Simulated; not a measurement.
**Molecular dynamics of Tl8Sn9**

Input file:

```yaml
crystal:
  lattice:
    - [7.22946, 0.0, 0.0]
    - [0.0, 7.22946, 0.0]
    - [0.0, 0.0, 8.75]
  atoms:
    - { symbol: Tl, position: [0.00978869, 0.08206498, -0.07526559] }
    - { symbol: Sn, position: [0.27695949, 0.13935608, 0.23405246] }
    - { symbol: Tl, position: [-0.01164387, 0.01494088, 0.53857551] }
    - { symbol: Sn, position: [0.32560199, 0.28280976, 0.68645497] }
    - { symbol: Tl, position: [0.08641169, 0.60769946, -0.05799734] }
    - { symbol: Sn, position: [0.19900423, 0.75627678, 0.33659553] }
    - { symbol: Tl, position: [-0.0631878, 0.43566933, 0.6254712] }
    - { symbol: Sn, position: [0.31927413, 0.70759416, 0.66139513] }
    - { symbol: Tl, position: [0.42734554, -0.05640098, -0.05050496] }
    - { symbol: Sn, position: [0.69544113, 0.1560561, 0.1963607] }
    - { symbol: Tl, position: [0.55339823, 0.00623382, 0.50864899] }
    - { symbol: Sn, position: [0.6584543, 0.33441739, 0.88286335] }
    - { symbol: Tl, position: [0.43149404, 0.52724576, 0.11105913] }
    - { symbol: Sn, position: [0.78641527, 0.75972572, 0.14902828] }
    - { symbol: Tl, position: [0.57761335, 0.50058337, 0.43921883] }
    - { symbol: Sn, position: [0.73915532, 0.76631407, 0.78404718] }
    - { symbol: Sn, position: [-0.01296883, 0.41360103, 0.28232705] }
basis:
  ecutwfc: 420.0
kpoints:
  mp_grid: { grid: [2, 2, 1] }
hamiltonian:
  xc: pbe
  dispersion: d3bj
scf:
  occupations: { method: fermi_dirac, width: 0.15 }
  lower_state_search: "off"
md:
  timestep: 3
  n_steps: 300
  ensemble: nve
  temperature: 2400.0
  initial_velocities: maxwell_boltzmann
  seed: 397879
```

Run as:

```bash
$ dft run input.yaml --threads 2 --pin off --max-ram 5120MiB --backend cpu --events-out ev --progress --plain --runs-dir out
```

It starts from a partly relaxed structure (largest force component 0.08 eV/Å).

Output, in part (step lines):

```
md step     0: t =     0.00 fs  T =  2400.0 K  F+E_penalty+E_count = -145773.53072446 eV  E_kin = 4.963584 eV  conserved = -145768.56714050 eV  (10 SCF iters)
md step     1: t =     3.00 fs  T =  2395.8 K  F+E_penalty+E_count = -145773.52210586 eV  E_kin = 4.954935 eV  conserved = -145768.56717118 eV  (8 SCF iters)
md step     2: t =     6.00 fs  T =  2382.9 K  F+E_penalty+E_count = -145773.49531683 eV  E_kin = 4.928127 eV  conserved = -145768.56718976 eV  (8 SCF iters)
md step     3: t =     9.00 fs  T =  2361.1 K  F+E_penalty+E_count = -145773.45025487 eV  E_kin = 4.883061 eV  conserved = -145768.56719433 eV  (7 SCF iters)
md step     4: t =    12.00 fs  T =  2330.5 K  F+E_penalty+E_count = -145773.38707257 eV  E_kin = 4.819891 eV  conserved = -145768.56718165 eV  (7 SCF iters)
md step     5: t =    15.00 fs  T =  2291.4 K  F+E_penalty+E_count = -145773.30621929 eV  E_kin = 4.739071 eV  conserved = -145768.56714872 eV  (4 SCF iters)
md step     6: t =    18.00 fs  T =  2244.2 K  F+E_penalty+E_count = -145773.20848930 eV  E_kin = 4.641397 eV  conserved = -145768.56709236 eV  (3 SCF iters)
md step     7: t =    21.00 fs  T =  2189.4 K  F+E_penalty+E_count = -145773.09507048 eV  E_kin = 4.528062 eV  conserved = -145768.56700892 eV  (3 SCF iters)
[... lines left out ...]
md step   299: t =   897.00 fs  T =  1240.6 K  F+E_penalty+E_count = -145771.13193944 eV  E_kin = 2.565781 eV  conserved = -145768.56615795 eV  (3 SCF iters)
md step   300: t =   900.00 fs  T =  1252.6 K  F+E_penalty+E_count = -145771.15667728 eV  E_kin = 2.590546 eV  conserved = -145768.56613119 eV  (7 SCF iters)
```

The steps, from the saved trajectory:

```csv
time (fs),T (K),potential energy less start (eV),conserved less start (meV/atom)
0,2400,0.000,0.00
30,1989,0.852,0.03
60,1316,2.244,0.09
90,1093,2.704,0.09
120,1223,2.435,0.05
150,1289,2.298,0.03
180,1134,2.620,0.07
210,1123,2.642,0.05
240,1202,2.479,0.06
270,1335,2.203,0.05
300,1387,2.096,0.03
330,1219,2.443,0.07
360,1142,2.603,0.04
390,978,2.943,0.08
420,1074,2.743,0.06
450,1429,2.009,0.04
480,1577,1.703,0.01
510,1256,2.368,0.08
540,1105,2.680,0.06
570,1021,2.853,0.05
600,918,3.066,0.09
630,1118,2.652,0.05
660,1289,2.299,0.04
690,1327,2.219,0.06
720,1346,2.181,0.01
750,1251,2.377,0.05
780,1244,2.391,0.04
810,1049,2.795,0.04
840,846,3.216,0.11
870,1095,2.699,0.04
900,1253,2.374,0.06
```

The run went to its last step. The conserved energy stayed within 0.11 meV per atom of its start (net change 0.059 meV per atom), so the integration is sound. Over the second half the temperature averaged 0.49 of the 2400 K drawn at the start: a run that starts near a minimum puts about half its kinetic energy into the potential. A run of 0.9 ps of so small a system gives no equilibrium averages. Limits of this set-up: coarse k mesh, a small cell, in which the defect meets its images.

Mean squared displacements from the first frame to the last, about the centre of mass: Tl 0.45 Å², Sn 0.69 Å².

Last frame:

```xyz
17
Lattice="7.2295 0.0000 0.0000 0.0000 7.2295 0.0000 0.0000 0.0000 8.7500" Properties=species:S:1:pos:R:3
Tl 0.130 0.924 -0.806
Sn 2.336 0.554 2.758
Tl -0.090 -0.641 4.767
Sn 1.946 1.790 5.508
Tl 0.787 4.341 -0.516
Sn 1.278 5.058 2.417
Tl -0.571 3.286 5.276
Sn 2.431 5.052 5.459
Tl 2.740 0.169 -0.303
Sn 5.185 1.271 2.772
Tl 4.278 0.061 5.363
Sn 4.284 2.441 7.173
Tl 3.211 3.220 0.940
Sn 5.331 6.492 0.943
Tl 4.615 4.526 3.642
Sn 4.858 5.188 7.154
Sn 0.215 2.371 1.784
```

Time of the run: 9.2 min on 2 threads of AMD EPYC 9R45 96-Core Processor (Zen 5), on a shared host, peak memory 1.3 GiB.
